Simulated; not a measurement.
# GaH₄+ (triplet): trial inputs and their diagnosis at distance Ga1–H4 = 3.679 Å

3 inputs are run for GaH₄+ (triplet) as typed; the log has to tell whether the result can be used and what must change.

Program: an electronic-structure code, Gaussian basis. Level of theory: the settings change from run to run. These are calculated values, not measurements.

29 further runs of the same task are left out: 10 for a known fault of the program, 12 that didn't finish, 7 set aside as unsound or not needed. Runs told in other sessions of the task aren't counted.

## 1. What is computed

The geometry derives from a PBE0/def2-TZVP stationary point (not a proven minimum). One bond is set to the value named and the two fragments are kept rigid. No spin-orbit coupling is included. The filled d shell of Ga may be among the frozen orbitals whatever the setting's name suggests.

5 atoms, charge 1, spin multiplicity 3.

Atoms are counted from 1 here; the program's logs count them from 0.

Bond lengths: Ga1–H2 1.643 Å, Ga1–H3 1.643 Å, Ga1–H5 1.643 Å. Angles: H2–Ga1–H3 69.0°, H2–Ga1–H5 132.8°, H3–Ga1–H5 132.8°.

## 2. Input 1

in.yaml

```yaml
crystal:
  periodic: [false, false, false]
  atoms:
    - {symbol: Ga, position_ang: [0.011076, -0.011049, 0.023008]}
    - {symbol: H, position_ang: [0.663580, 0.653056, 1.376877]}
    - {symbol: H, position_ang: [-0.651439, -0.665143, 1.376889]}
    - {symbol: H, position_ang: [-1.453465, 1.449931, -3.019310]}
    - {symbol: H, position_ang: [0.675172, -0.673555, -1.325999]}
basis:
  gaussian: {orbitals: cc-pVDZ, point_charges: [{charge: -0.50, position_ang: [4.433, -0.532, 0.909]}]}
total_charge: 1
magnetization: {spin_polarized: false, initial_magnetization: 2}
correlation: {method: sc_nevpt2, electrons: valence, active_space: {window: {electrons: 4, orbitals: 3}}}
output: {forces: true}
```

Launch:

```
dft run in.yaml --threads 1 --pin off --events-out ev --progress --plain --max-ram 2393MiB
```

Output:

```text
Functional definition: HF
  name "HF"
  cite "Fock, Z. Phys. 61, 126 (1930) doi:10.1007/BF01340294"
  parent pbe
  exchange = exact_x
  correlation = 0
492 factors; integrals over basis functions are off by at most 1.2e-3 eV
mean field evaluation 1: about -52383.9240 eV, gradient 8.6e0 eV
mean field evaluation 2: about -52383.9325 eV, gradient 8.6e0 eV
mean field evaluation 4: about -52384.7473 eV, gradient 1.3e0 eV
mean field evaluation 8: about -52384.7909 eV, gradient 1.2e-1 eV
mean field evaluation 16: about -52384.4564 eV, gradient 2.8e0 eV
mean field -52384.79249295 eV, -1925.1056164283 hartree, gradient 1.3e-6 eV, S^2 2.000000; 2 other end points of the search recorded, 0 dependent functions left out
reference -52384.79249295 eV, -1925.1056164283 hartree; 18, 16 occupied and 29, 31 virtual orbitals, 492 factors
state -52384.79249295 eV, -1925.1056164283 hartree
state -52384.79249295 eV, -1925.1056164283 hartree; corrected -52387.04468649 eV, -1925.1883830144 hartree
WARN: 1 active orbitals are nearly empty or full. The corrections depend on them more than the energy does, and are more stable in an active space without them
the calculation of the forces begins
Error: an active orbital is full or empty, and SC-NEVPT2 has no forces then: leave it out of the active space
```

Run time: 0.84 s. Hardware: 1 thread of INTEL XEON PLATINUM 8581C at 2.30GHz, shared host.

What is wrong: The run stopped with an error. It says: «an active orbital is full or empty, and SC-NEVPT2 has no forces then: leave it out of the active space». Cure: drop the forces, or choose an active space whose orbitals are all partly filled.

## 3. Input 2

in.yaml

```yaml
crystal:
  periodic: [false, false, false]
  atoms:
    - {symbol: Ga, position_ang: [0.011076, -0.011049, 0.023008]}
    - {symbol: H, position_ang: [0.663580, 0.653056, 1.376877]}
    - {symbol: H, position_ang: [-0.651439, -0.665143, 1.376889]}
    - {symbol: H, position_ang: [-1.453465, 1.449931, -3.019310]}
    - {symbol: H, position_ang: [0.675172, -0.673555, -1.325999]}
basis:
  gaussian: {orbitals: STO-3G}
total_charge: 1
magnetization: {spin_polarized: false, initial_magnetization: 2}
hamiltonian: {pseudopotentials: {relativity: none}}
correlation: {method: ccsd_t, frozen_orbitals: {Ga: 9}}
scf: {lower_state_search: off}
output: {forces: true}
```

Launched as before.

Output:

```text
Functional definition: HF
  name "HF"
  cite "Fock, Z. Phys. 61, 126 (1930) doi:10.1007/BF01340294"
  parent pbe
  exchange = exact_x
  correlation = 0
these checks for a lower state are left out or cut short: starts, cluster_reference, orbital_swaps, neighbouring_geometries, increment
Error: "frozen_orbitals" has no count for H
```

Run time: 0.03 s. Hardware: 1 thread of INTEL XEON PLATINUM 8581C at 2.30GHz, shared host.

What is wrong: The run was refused. The frozen-orbital counts are incomplete or too large. Fix: leave frozen_orbitals out, or give each element a count that its core has.

## 4. Input 3

in.yaml

```yaml
crystal:
  periodic: [false, false, false]
  atoms:
    - {symbol: Ga, position_ang: [0.011076, -0.011049, 0.023008]}
    - {symbol: H, position_ang: [0.663580, 0.653056, 1.376877]}
    - {symbol: H, position_ang: [-0.651439, -0.665143, 1.376889]}
    - {symbol: H, position_ang: [-1.453465, 1.449931, -3.019310]}
    - {symbol: H, position_ang: [0.675172, -0.673555, -1.325999]}
basis:
  gaussian: {orbitals: cc-pVDZ}
total_charge: 1
magnetization: {spin_polarized: false, initial_magnetization: 2}
correlation: {method: fic_mrcisd_q, electrons: outside_noble_gas, active_space: {window: {electrons: 4, orbitals: 4}, states: [{multiplicity: 3, irrep: T2g, weights: [1]}]}}
scf: {lower_state_search: off}
```

Same command.

Output:

```text
Functional definition: HF
  name "HF"
  cite "Fock, Z. Phys. 61, 126 (1930) doi:10.1007/BF01340294"
  parent pbe
  exchange = exact_x
  correlation = 0
these checks for a lower state are left out or cut short: stability, starts, cluster_reference, orbital_swaps, neighbouring_geometries, increment
the irreps are read with x along [0.000, 0.000, 1.000], y along [-0.708, 0.706, 0.000] and z along [-0.706, -0.708, 0.000] of the geometry given
909 factors; integrals over basis functions are off by at most 1.3e-7 eV
mean field evaluation 1: about -52382.2488 eV, gradient 8.7e0 eV
mean field evaluation 2: about -52382.2607 eV, gradient 8.7e0 eV
mean field evaluation 4: about -52383.1829 eV, gradient 1.3e0 eV
mean field evaluation 8: about -52383.2311 eV, gradient 9.7e-2 eV
mean field -52383.23140689 eV, -1925.0482475739 hartree, gradient 1.5e-6 eV, S^2 2.000000; 0 other end points of the search recorded, 0 dependent functions left out
reference -52383.23140689 eV, -1925.0482475739 hartree; 18, 16 occupied and 29, 31 virtual orbitals, 909 factors
Error: the irrep T2g is not accepted for these orbitals, which take A', A'', or 1 to 2
```

It took 0.6 s on 1 thread of INTEL XEON PLATINUM 8581C at 2.30GHz, shared host.

Diagnosis: The run stopped with an error. The symmetry label isn't among those of the (sub)group in which the program labels its orbitals. Cure: name an irrep that the log lists.

## 5. How the runs ended

```tsv
input	level	ended	cause	time
1	NEVPT2(4,3)/cc-pVDZ	stopped by an error	an active orbital is full or empty, and SC-NEVPT2 has no forces then: leave it out of the active space	0.84 s
2	CCSD(T) on ROHF/STO-3G	refused	the frozen-orbital counts are incomplete or too large	0.03 s
3	MRCISD+Q(4,4)/cc-pVDZ	stopped by an error	the symmetry label isn't among those of the (sub)group in which the program labels its orbitals	0.6 s
```

2 stopped by an error, 1 refused.

Hardware for the timed runs behind this: one thread of Intel Xeon Platinum 8581C. The machines were shared, and the program was a development build.
